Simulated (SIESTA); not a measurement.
CrN:

```
Cr N
1.0
     2.86659    0.00000    0.00000
     1.28718    2.56134    0.00000
     1.28718    0.79372    2.43526
Cr N
1 1
Cartesian
  0.0000 0.0000 0.0000
  2.7205 1.6775 1.2176
```

The cell is a database's computed one.

Alike in all runs: program SIESTA 5.4.2; functional PBE; potentials or basis PseudoDojo 0.4 standard (PBE files); basis DZP (energy shift 0.003 Ry; two zetas on semicore shells); grid cutoff 800 Ry; energy shift 0.003 Ry; k mesh 8 × 8 × 8; occupations fermi-dirac, width 0.05 eV.

Starts and where they ended:

```tsv
start	free energy over the lowest (meV/atom)	net moment (μB)	site or absolute moments (μB)	gap
collinear spin, ferromagnetic start of up to 3 μB; fixed moment 3	30.6	3.00	Cr +2.97; N +0.03	-
collinear spin, ferromagnetic start of up to 3 μB; fixed moment 2	0.0	2.00	Cr +2.13; N -0.13	-
collinear spin, ferromagnetic start of up to 3 μB; fixed moment 4	969.8	4.00	Cr +3.37; N +0.63	-
collinear spin, ferromagnetic start of up to 3 μB; fixed moment 1	102.6	1.00	Cr +1.12; N -0.12	-
```

All polarised runs hold their moment fixed, so the table maps the energy against it. A still lower state may exist.

Caveats: the basis of atomic orbitals isn't converged, which shifts pressures, moduli and gaps; the total moment is fixed, so each spin has its own Fermi level; a cell with one magnetic atom can't hold antiferromagnetic order, which such compounds often take; the moment is held away from its start (some runs).

Timing: 4 timed runs behind this (PBE single point; inputs of 2 atoms) needed 5.3 to 7.6 min of wall time each, on one thread of AMD EPYC 7R43 (Zen 3). Launch command of the longest: `siesta CrN.fdf > CrN.out 2>&1`. The hosts were shared, so the times are rough.
